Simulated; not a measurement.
# Co: stress in a strained cell

Co is deformed so: equal xx and yy strain of +2 %. What stress and forces result, by LAPW, PAW and all-electron datasets made for the crystal?

Program: an electronic-structure code. Level of theory: DFT PBEsol, scalar-relativistic. These are calculated values, not measurements.

## (1) Starting point

The structure is hexagonal, space group P6_3/mmc (No. 194). The conventional cell has a = 2.519 Å, b = 2.519 Å, c = 4.091 Å, α = 90.00°, β = 90.00°, γ = 120.00°. Co (site symmetry -6m2) is surrounded by 12 Co at 2.51 to 2.52 Å.

Structure file:

```xyz
2
Lattice="2.5190 0.0000 0.0000 -1.2595 2.1815 0.0000 0.0000 0.0000 4.0910" Properties=species:S:1:pos:R:3 pbc="T T T"
Co    0.0000    1.4543    1.0228
Co    1.2595    0.7272    3.0682
```

Atoms are numbered in the order of the input: Co1, Co2.

## (2) After the deformation

Space group P6_3/mmc before, P6_3/mmc after.

## (3) LAPW, all electrons

The input, input.yaml:

```yaml
crystal:
  lattice:
    - [2.5693808868, 0.0, 0.0]
    - [-1.2846904434, 2.22514912, 0.0]
    - [0.0, 0.0, 4.091]
  atoms:
    - { symbol: Co, position: [0.3333333333, 0.6666666667, 0.25], spin: 2.0 }
    - { symbol: Co, position: [0.6666666667, 0.3333333333, 0.75], spin: 2.0 }
magnetization:
  spin_polarized: true
kpoints:
  mp_grid: { grid: [19, 19, 10] }
  band_path:
    path:
      - [0.0, 0.0, 0.0]
      - [0.5, 0.0, 0.0]
      - [0.3333333333, 0.3333333333, 0.0]
      - [0.0, 0.0, 0.0]
      - [0.0, 0.0, 0.5]
      - [0.5, 0.0, 0.5]
      - [0.3333333333, 0.3333333333, 0.5]
      - [0.0, 0.0, 0.5]
      - [0.5, 0.0, 0.5]
    npoints: 5
scf:
  occupations: { method: fermi_dirac, width: 0.05 }
hamiltonian:
  xc: pbesol
  pseudopotentials: { kind: all_electron, lapw: { basis_error: 0.0005 } }
output:
  forces: true
  stress: true
  eigenvalues: true
```

The run is started by

```sh
$ dft run input.yaml --threads 1 --pin off --max-ram 3072MiB --backend cpu --events-out ev --progress --plain --runs-dir out
```

Log:

```text
LAPW: plane waves up to 9.173 Å⁻¹, error target 5.0e-4 eV per atom; small_component_spin mean_spin; Co in spheres of 1.263 Å, 17 of its electrons in bands, Dirac shells []
Engine: dft
Pseudopotentials: kind: all_electron
Pseudopotential: Co, LAPW, valence charge 17, Koelling and Harmon's equation, gaussian nucleus
Functional definition: PBEsol
  exchange = pbesol_x
  correlation = pbesol_c
Crystal: 2 atoms, lattice volume = 23.389 Å³
Basis set: ecut = 320.6106656075494 eV, 311 PW (Γ), exchange–correlation at level 2
Bands: 23, of which v1, the nominal top of the filled ones, is band 17 counted from 1 (16 counted from 0)
Symmetry: 24 space group operations
Space group: P63/mmc (ITA 194), of the structure as read, at distance tolerance 2.9e-5 Å
Magnetic group: BNS 194.263 (UNI 1493), of the structure as read, at distance tolerance 2.9e-5 Å
k-points: 240 of 3610
Non-local potential: Co, projectors of the file, none
Initial density: superposition of atomic densities (chi_scale 0.1, normalization cell)
Starting moments: Σ|m| = 4 μB on 2 of 2 sites
Initial wavefunctions: plane waves of lowest kinetic energy (no species holds an atomic orbital)
Functional: x = pbesol(κ = 0.804, μ = 0.12345679012345678), c = pbesol(β = 0.046)
iter 1 solved again at ethr=2.93e-5 eV; its pass at ethr=1.00e-1 eV (dr2=9.97e-3 eV) is discarded
SCF iter   1: F=—  HF=-75768.548326 eV  |F-HF|=—  |Δ(HF+E_count)|=         —  Δρ=1.42e-2 (↑1.37e-2 ↓1.42e-2)  dr2=1.00e-2  dr2_m=3.84e-2  M=3.377 μB ∫|m|=3.523 μB  β_m=0.30  ethr=2.93e-5  ⟨swp⟩=3.3  Hψ=84884  notcnv=0
Mixer restart at iter 1: flushing history
preconditioner: auto → none  [metal: Δε(μ)=0.015 eV  Ē_g=8.978 eV  σ=0.050 eV  W_gap=0.07  n_scr=8 (ndim 8)  ℏωp=32.6 eV  f_vac=0.000  D(μ)=1.89/eV (n_scr^D=22)  sad-step TF]
SCF iter   2: F=—  HF=-75768.600461 eV  |F-HF|=—  |Δ(HF+E_count)|=   5.21e-2  Δρ=1.04e-2 (↑9.84e-3 ↓1.04e-2)  dr2=6.41e-3  dr2_m=2.02e-2  M=3.362 μB ∫|m|=3.547 μB  β_m=0.45  ethr=2.93e-5  ⟨swp⟩=2.1  Hψ=30747  notcnv=0
SCF iter   3: F=—  HF=-75768.645795 eV  |F-HF|=—  |Δ(HF+E_count)|=   4.53e-2  Δρ=4.80e-3 (↑4.26e-3 ↓4.80e-3)  dr2=1.40e-3  dr2_m=3.86e-3  M=3.340 μB ∫|m|=3.595 μB  β_m=0.47  ethr=1.89e-5  ⟨swp⟩=3.0  Hψ=33499  notcnv=0
iter 4 solved again at ethr=2.16e-7 eV; its pass at ethr=4.10e-6 eV (dr2=7.34e-5 eV) is discarded
SCF iter   4: F=—  HF=-75768.661559 eV  |F-HF|=—  |Δ(HF+E_count)|=   1.58e-2  Δρ=1.23e-3 (↑9.35e-4 ↓1.23e-3)  dr2=7.33e-5  dr2_m=2.31e-4  M=3.328 μB ∫|m|=3.633 μB  β_m=0.73  ethr=2.16e-7  ⟨swp⟩=2.0  Hψ=54975  notcnv=0
SCF iter   5: F=—  HF=-75768.663642 eV  |F-HF|=—  |Δ(HF+E_count)|=   2.08e-3  Δρ=2.23e-4 (↑1.15e-4 ↓2.23e-4)  dr2=1.56e-6  dr2_m=5.88e-6  M=3.329 μB ∫|m|=3.664 μB  β_m=0.78  ethr=2.16e-7  ⟨swp⟩=3.0  Hψ=34867  notcnv=0
SCF iter   6: F=—  HF=-75768.663716 eV  |F-HF|=—  |Δ(HF+E_count)|=   7.45e-5  Δρ=1.86e-5 (↑1.13e-5 ↓1.86e-5)  dr2=3.60e-8  dr2_m=2.50e-8  M=3.329 μB ∫|m|=3.670 μB  β_m=0.87  ethr=4.59e-9  ⟨swp⟩=3.0  Hψ=35109  notcnv=0
SCF iter   7: F=—  HF=-75768.663717 eV  |F-HF|=—  |Δ(HF+E_count)|=   9.70e-7  Δρ=3.09e-6 (↑2.11e-6 ↓3.09e-6)  dr2=1.39e-9  dr2_m=8.16e-10  M=3.329 μB ∫|m|=3.670 μB  β_m=0.90  ethr=1.06e-10  ⟨swp⟩=3.0  Hψ=34977  notcnv=0
SCF iter   8: F=-75768.663717 eV  HF=-75768.663717 eV  |F-HF|=4.37e-10  |Δ(HF+E_count)|=   2.31e-8  Δρ=6.07e-7 (↑5.69e-7 ↓6.07e-7)  dr2=5.27e-11  dr2_m=5.31e-11  M=3.329 μB ∫|m|=3.670 μB  ethr=4.09e-12  ⟨swp⟩=3.0  Hψ=34761  notcnv=0
SCF 1 converged in 8 iterations: F = -75768.663717 eV  dr2 = 5.27e-11
NSCF: frozen V_eff on 41 k-points
SCF converged after 8 iterations
Magnetization: 3.3292 μB (18.6646 up, 15.3354 down)
Absolute magnetization: 3.6703 μB (∫|ρ↑−ρ↓|)
Spin contamination: 0.0612 ħ² per cell (⟨S²⟩ above its minimum at these occupations)
Per-site moments (μB) at R_I (Å): [(1.721335313656983, 1.2633925333772085), (1.721335313656983, 1.2633925333772085)]
Free energy (F): -75768.663717 eV
Harris-Foulkes:  -75768.663717 eV  (|F-HF|=4.37e-10)
Internal energy: -75768.648548 eV  (E = F + TS)
E sigma→0 (E₀):  -75768.656133 eV
Entropy (-TS):   -0.015169 eV (-7.585 meV/atom)
Fermi energy:    17.254731 eV
--- Per-component energies (eV) ---
  E_band       = -530.421663
  E_kinetic    = 76877.795255
  E_xc         = -3179.990951
  E_electrostatic = -149466.452852  (all electrons and nuclei)
  E_smearing   = -0.015169  (= −TS)
  E_closure    = 0.000000  (closes the sum)
  E_atoms      = -75750.878730  (free atoms, spherical and without spin; not in F)
  Σ components = -75768.663717   (vs F -75768.663717, Δ=0.00e0)
  Basis errors (estimates in eV, not in F): energy 1.1e-4 per atom: plane waves 1.0e-4 (5.2e-5 summed), levels above the bands 1.5e-78, relativity 7.1e-9, radial functions 5.0e-6, core shells 4.3e-10; eigenvalues (radial functions only) 6.4e-7; not estimated: angular momenta, meshes, grids; target (lapw.basis_error) 5.0e-4; muffin-tin radii Co 1.263 Å
--- Forces (eV/Å), atoms counted from 1 ---
  atom   1  Co     0.00000000     0.00000000     0.00000000
  atom   2  Co     0.00000000    -0.00000000     0.00000000
  max |Σ_I F_I| component: 9.25e-18 eV/Å
--- Stress (GPa, compression-positive) ---
      -23.153988      -0.000000       0.000000
       -0.000000     -23.153988       0.000000
        0.000000       0.000000     -19.794778
  P = ⅓ Tr σ = -22.0343 GPa (-220.343 kbar)
--- Band table (eV; the first three rows and the last of 480) ---
  k-point 0 ↑: bands = ["-78.4733", "-78.4293", "-41.9767", "-41.7703", "-41.7703", "-41.7294", "-41.7294", "-41.7125", "8.6253", "12.4026", "14.7412", "14.7412", "14.7989", "15.0360", "15.0360", "15.2979", "15.2979", "16.3477", "16.3477", "17.2402", "23.1134", "38.1400", "39.8845"]
  k-point 1 ↑: bands = ["-78.4722", "-78.4304", "-41.9703", "-41.7693", "-41.7693", "-41.7304", "-41.7304", "-41.7190", "8.7230", "12.3816", "14.7096", "14.7096", "14.7737", "15.0083", "15.0083", "15.3635", "15.3635", "16.3441", "16.3441", "16.8163", "23.7355", "38.1239", "39.9766"]
  k-point 2 ↑: bands = ["-78.4691", "-78.4335", "-41.9517", "-41.7664", "-41.7664", "-41.7380", "-41.7333", "-41.7333", "9.0124", "12.2879", "14.6531", "14.6531", "14.7039", "14.9347", "14.9347", "15.5188", "15.5188", "15.9361", "16.3264", "16.3264", "25.2369", "38.0024", "39.1805"]
  k-point 239 ↓: bands = ["-76.3158", "-76.3158", "-39.8850", "-39.8850", "-39.8172", "-39.8172", "-39.7082", "-39.7082", "14.7611", "14.7611", "15.1162", "15.1162", "15.6843", "15.6843", "17.1635", "17.1635", "18.2937", "18.2937", "22.7707", "22.7707", "24.9499", "24.9499", "26.6512"]
```

It took 57 s on 1 thread of Intel Xeon 6975P-C (Granite Rapids), shared host; peak memory 1 GiB.

Read from it: pressure -22.03 GPa; no gap; spin moments Co1 1.72 μB.

## (4) Frozen-core PAW

The input, input.yaml:

```yaml
crystal:
  lattice:
    - [2.5693808868, 0.0, 0.0]
    - [-1.2846904434, 2.22514912, 0.0]
    - [0.0, 0.0, 4.091]
  atoms:
    - { symbol: Co, position: [0.3333333333, 0.6666666667, 0.25], spin: 2.0 }
    - { symbol: Co, position: [0.6666666667, 0.3333333333, 0.75], spin: 2.0 }
magnetization:
  spin_polarized: true
kpoints:
  mp_grid: { grid: [19, 19, 10] }
scf:
  occupations: { method: fermi_dirac, width: 0.05 }
hamiltonian:
  xc: pbesol
  pseudopotentials: { kind: paw }
output:
  forces: true
  stress: true
  eigenvalues: true
  efg: { contact_densities: true }
  write_density: true
  write_potential: true
  elf: true
  volumetric_format: npy
```

The run is started by

```sh
$ dft run input.yaml --threads 1 --pin off --max-ram 3072MiB --backend cpu --events-out ev --progress --plain --runs-dir out
```

Log:

```text
[... 1 set-up line as earlier in the session ...]
Pseudopotentials: kind: paw
Pseudopotential: Co, paw, valence charge 17, recommended cutoff 420 eV (normal)
[... 3 set-up lines as earlier in the session ...]
Crystal: 2 atoms, lattice volume = 23.389 Å³
Basis set: ecut = 420 eV, 463 PW (Γ), exchange–correlation on 36×36×60 points (8 copies of the dense FFT grid, shifted against one another)
Bands: 23, of which v1, the nominal top of the filled ones, is band 17 counted from 1 (16 counted from 0)
[... 2 set-up lines as earlier in the session ...]
Magnetic group: BNS 194.263 (UNI 1493), of the structure as read, at distance tolerance 2.9e-5 Å
k-points: 240 of 3610
Non-local potential: Co, projectors of the file, l = 0: 3, l = 1: 2, l = 2: 3, l = 3: 1
PAW form: soft (Blöchl's): semilocal exchange-correlation on the pseudo side does not see the compensation charge
PAW frozen core: Co, regenerated for the run's functional, and the local potential with it (the file was generated under x = pbe(κ = 0.804, μ = 0.2195149727645171), c = pbe(β = 0.06672455060314922))
PAW one-centre angular grid: Co, 590 points (default); XC on 64 Gauss nodes
[... 1 set-up line as earlier in the session ...]
Starting moments: Σ|m| = 4 μB on 2 of 2 sites
Initial wavefunctions: pseudopotential atomic-orbital guess
[... 1 set-up line as earlier in the session ...]
SCF iter   1: F=—  HF=-10185.467565 eV  |F-HF|=—  |Δ(HF+E_count)|=         —  Δρ=8.30e-2 (↑5.33e-2 ↓8.30e-2)  dr2=2.44e0  dr2_m=6.93e-2  M=3.550 μB ∫|m|=3.713 μB  β_m=0.30  ethr=3.10e-3  ⟨swp⟩=5.5  Hψ=41678  notcnv=0
Mixer restart at iter 1: flushing history
preconditioner: auto → none  [metal: Δε(μ)=0.005 eV  Ē_g=8.546 eV  σ=0.050 eV  W_gap=0.02  n_scr=8 (ndim 8)  ℏωp=32.6 eV  f_vac=0.000  D(μ)=1.80/eV (n_scr^D=22)  sad-step TF]
SCF iter   2: F=—  HF=-10184.666485 eV  |F-HF|=—  |Δ(HF+E_count)|=   8.01e-1  Δρ=3.06e-2 (↑1.00e-2 ↓3.06e-2)  dr2=1.64e-1  dr2_m=6.23e-2  M=3.542 μB ∫|m|=3.751 μB  β_m=0.35  ethr=3.10e-3  ⟨swp⟩=2.5  Hψ=20666  notcnv=0  defer=215
SCF iter   3: F=—  HF=-10185.101030 eV  |F-HF|=—  |Δ(HF+E_count)|=   4.35e-1  Δρ=1.51e-2 (↑1.51e-2 ↓6.69e-3)  dr2=1.56e-2  dr2_m=1.87e-2  M=3.472 μB ∫|m|=3.727 μB  β_m=0.52  ethr=4.82e-4  ⟨swp⟩=2.1  Hψ=15105  notcnv=0  defer=215
SCF iter   4: F=—  HF=-10185.585957 eV  |F-HF|=—  |Δ(HF+E_count)|=   4.85e-1  Δρ=1.35e-2 (↑1.35e-2 ↓9.20e-3)  dr2=6.38e-2  dr2_m=3.15e-3  M=3.408 μB ∫|m|=3.701 μB  β_m=0.52  ethr=4.59e-5  ⟨swp⟩=2.2  Hψ=20607  notcnv=0  defer=215
SCF iter   5: F=—  HF=-10185.763057 eV  |F-HF|=—  |Δ(HF+E_count)|=   1.77e-1  Δρ=3.30e-3 (↑3.30e-3 ↓2.70e-3)  dr2=4.83e-3  dr2_m=3.96e-4  M=3.361 μB ∫|m|=3.679 μB  β_m=0.65  ethr=4.59e-5  ⟨swp⟩=2.0  Hψ=22262  notcnv=0  defer=210
SCF iter   6: F=—  HF=-10185.784041 eV  |F-HF|=—  |Δ(HF+E_count)|=   2.10e-2  Δρ=7.53e-4 (↑6.74e-4 ↓7.53e-4)  dr2=9.14e-5  dr2_m=8.36e-5  M=3.338 μB ∫|m|=3.670 μB  β_m=0.82  ethr=1.42e-5  ⟨swp⟩=2.2  Hψ=21015  notcnv=0  defer=162
SCF iter   7: F=—  HF=-10185.785526 eV  |F-HF|=—  |Δ(HF+E_count)|=   1.48e-3  Δρ=2.01e-4 (↑2.01e-4 ↓1.09e-4)  dr2=1.76e-6  dr2_m=3.99e-6  M=3.330 μB ∫|m|=3.668 μB  β_m=0.91  ethr=2.69e-7  ⟨swp⟩=2.0  Hψ=19667  notcnv=0  defer=156
SCF iter   8: F=—  HF=-10185.785531 eV  |F-HF|=—  |Δ(HF+E_count)|=   5.72e-6  Δρ=4.59e-5 (↑1.37e-5 ↓4.59e-5)  dr2=2.73e-7  dr2_m=1.00e-7  M=3.329 μB ∫|m|=3.668 μB  β_m=0.86  ethr=5.18e-9  ⟨swp⟩=2.5  Hψ=18143  notcnv=0  defer=156
SCF iter   9: F=—  HF=-10185.785531 eV  |F-HF|=—  |Δ(HF+E_count)|=   4.93e-8  Δρ=9.00e-6 (↑2.87e-6 ↓9.00e-6)  dr2=7.99e-9  dr2_m=4.76e-9  M=3.329 μB ∫|m|=3.668 μB  β_m=0.93  ethr=8.04e-10  ⟨swp⟩=2.1  Hψ=16139  notcnv=0  defer=156
SCF iter  10: F=-10185.785531 eV  HF=-10185.785531 eV  |F-HF|=1.84e-9  |Δ(HF+E_count)|=   2.35e-9  Δρ=2.79e-6 (↑1.89e-6 ↓2.79e-6)  dr2=2.74e-9  dr2_m=4.40e-11  M=3.329 μB ∫|m|=3.668 μB  ethr=2.35e-11  ⟨swp⟩=6.1  Hψ=60807  notcnv=0
SCF 1 converged in 10 iterations: F = -10185.785531 eV  dr2 = 2.74e-9
SCF converged after 10 iterations
Magnetization: 3.3289 μB (18.6644 up, 15.3356 down)
Absolute magnetization: 3.6686 μB (∫|ρ↑−ρ↓|, with the PAW one-centre terms)
Spin contamination: 0.0610 ħ² per cell (⟨S²⟩ above its minimum at these occupations)
Per-site moments (μB) at R_I (Å): [(1.742458916945357, 1.0422988555676647), (1.742458916945357, 1.0422988555676647)]
Free energy (F): -10185.785531 eV
Harris-Foulkes:  -10185.785531 eV  (|F-HF|=1.84e-9)
Internal energy: -10185.770384 eV  (E = F + TS)
E sigma→0 (E₀):  -10185.777957 eV
Entropy (-TS):   -0.015147 eV (-7.574 meV/atom)
Fermi energy:    16.895630 eV
--- Per-component energies (eV) ---
  E_band       = -542.670374
  E_kinetic    = 902.681288
  E_local      = -5877.767158  (includes V_loc(G=0)·N_el)
  E_nonlocal   = 911.952480
  E_hartree    = 2449.784416
  E_xc         = -313.544021
  E_vxc        = -406.403236  (∫ρ·V_xc dr)
  E_paw        = -2964.649591  (= ΣΔE_a)
  E_vpaw       = -972.707931  (= ΣTr[D̂ρ^β])
  E_aug_tail   = 0.000108  (compensation charges beyond the density's cutoff)
  E_ewald      = -5294.604745
  E_core_change = 0.376838  (= ΣΔE_core)
  E_smearing   = -0.015147  (= −TS)
  E_closure    = 0.000000  (closes the sum)
  Σ components = -10185.785531   (vs F -10185.785531, Δ=0.00e0)
--- Forces (eV/Å), atoms counted from 1 ---
  atom   1  Co    -0.00000000     0.00000000     0.00000000
  atom   2  Co     0.00000000    -0.00000000     0.00000000
  max |Σ_I F_I| component: 0.00e0 eV/Å
--- Stress (GPa, compression-positive) ---
      -23.121424      -0.000000       0.000000
       -0.000000     -23.121424       0.000000
        0.000000       0.000000     -19.747871
  P = ⅓ Tr σ = -21.9969 GPa (-219.969 kbar)
--- PAW observables at the nuclei: V_zz in 10²¹ V/m², potentials from the cell's mean, atoms counted from 1 ---
  atom   1  Co V_zz =    -0.648513   η = 0.0000   by run symmetry: allowed
            electrostatic potential = -3390.861990 V   contact ρ = 114442.817172 e/Å³   contact ρ_s (e/Å³): all electrons -3.551067, valence +1.153258
  atom   2  Co V_zz =    -0.648513   η = 0.0000   by run symmetry: allowed
            electrostatic potential = -3390.861990 V   contact ρ = 114442.817172 e/Å³   contact ρ_s (e/Å³): all electrons -3.551067, valence +1.153258
--- Band table (eV; the first three rows and the last of 480) ---
  k-point 0 ↑: bands = ["-78.8386", "-78.7943", "-42.3369", "-42.1295", "-42.1295", "-42.0885", "-42.0885", "-42.0717", "8.2561", "12.0426", "14.3824", "14.3824", "14.4397", "14.6776", "14.6776", "14.9401", "14.9401", "15.9918", "15.9918", "16.8759", "22.7509", "37.7905", "39.3825"]
  k-point 1 ↑: bands = ["-78.8374", "-78.7954", "-42.3305", "-42.1285", "-42.1285", "-42.0895", "-42.0895", "-42.0783", "8.3539", "12.0214", "14.3507", "14.3507", "14.4146", "14.6499", "14.6499", "15.0059", "15.0059", "15.9881", "15.9881", "16.4524", "23.3718", "37.7748", "39.4733"]
  k-point 2 ↑: bands = ["-78.8343", "-78.7985", "-42.3119", "-42.1256", "-42.1256", "-42.0974", "-42.0924", "-42.0924", "8.6435", "11.9268", "14.2940", "14.2940", "14.3448", "14.5762", "14.5762", "15.1613", "15.1613", "15.5731", "15.9702", "15.9702", "24.8703", "37.6540", "38.7850"]
  k-point 239 ↓: bands = ["-76.6842", "-76.6842", "-40.2427", "-40.2427", "-40.1748", "-40.1748", "-40.0659", "-40.0659", "14.4000", "14.4000", "14.7554", "14.7554", "15.3227", "15.3227", "16.8047", "16.8047", "17.9367", "17.9367", "22.4092", "22.4092", "24.5874", "24.5874", "26.2931"]
```

Run time: 12 s. Hardware: 1 thread of Intel Xeon 6975P-C (Granite Rapids), shared host; peak memory 0.54 GiB.

Read from it: pressure -22.00 GPa; no gap; spin moments Co1 1.74 μB; Vzz Co1 -0.65 (η = 0.00) (10²¹ V/m²).

Density in a lattice plane of the grid's cell (edges 2.57 and 4.09 Å, at 0.333 of the third edge), which holds Co.

Ten even steps from ' ' (0.24 e/Å³) to '@' (46.51 e/Å³):
```
                                
                                
                  ..::::....    
                ..==****==::..  
                ::++@@@@**--..  
                ::==**##==::..  
                  ..::::....    
                                
                                
                                
                                
                                
                                
                                
                                
                                
                                
                                
                                
                                
```
Columns run along the first of these edges and rows up along the second, over one cell in 16 and 20 even steps from the bottom left corner. Atoms in the plane (fractional): Co at (0.67, 0.75).

ELF in the same plane.

Ten even steps from '0' (0.15) to '9' (0.98):
```
1111110000000000
0111100011222100
0011000135675320
0011000258998631
0011001369999741
0011000258998631
0011000135676420
0111100012232100
0111110000000000
1111111100000011
0000001111111111
0000000112222110
0000000011222100
0000000011221100
0011000001221100
0000000011221100
0000000011222100
0000000112222210
1000001111111111
1111111100000001
```
Columns run along the first of these edges and rows up along the second, over one cell in 16 and 20 even steps from the bottom left corner. Atoms in the plane (fractional): Co at (0.67, 0.75).

Both are smooth fields of the valence electrons: close to the nuclei they are not physical.

Spin density (up less down) in a lattice plane of the grid's cell (edges 2.57 and 4.09 Å, at 0.333 of the third edge), which holds Co.

Ten even steps from '0' (-0.03 e/Å³) to '9' (6.21 e/Å³):
```
0000000000000000
0000000000000000
0000000001221100
0000000013664200
0000000025996310
0000000013664200
0000000001221100
0000000000000000
0000000000000000
0000000000000000
0000000000000000
0000000000000000
0000000000000000
0000000000000000
0000000000000000
0000000000000000
0000000000000000
0000000000000000
0000000000000000
0000000000000000
```
Columns run along the first of these edges and rows up along the second, over one cell in 16 and 20 even steps from the bottom left corner. Atoms in the plane (fractional): Co at (0.67, 0.75).

(Continued in part 2 of 2.)
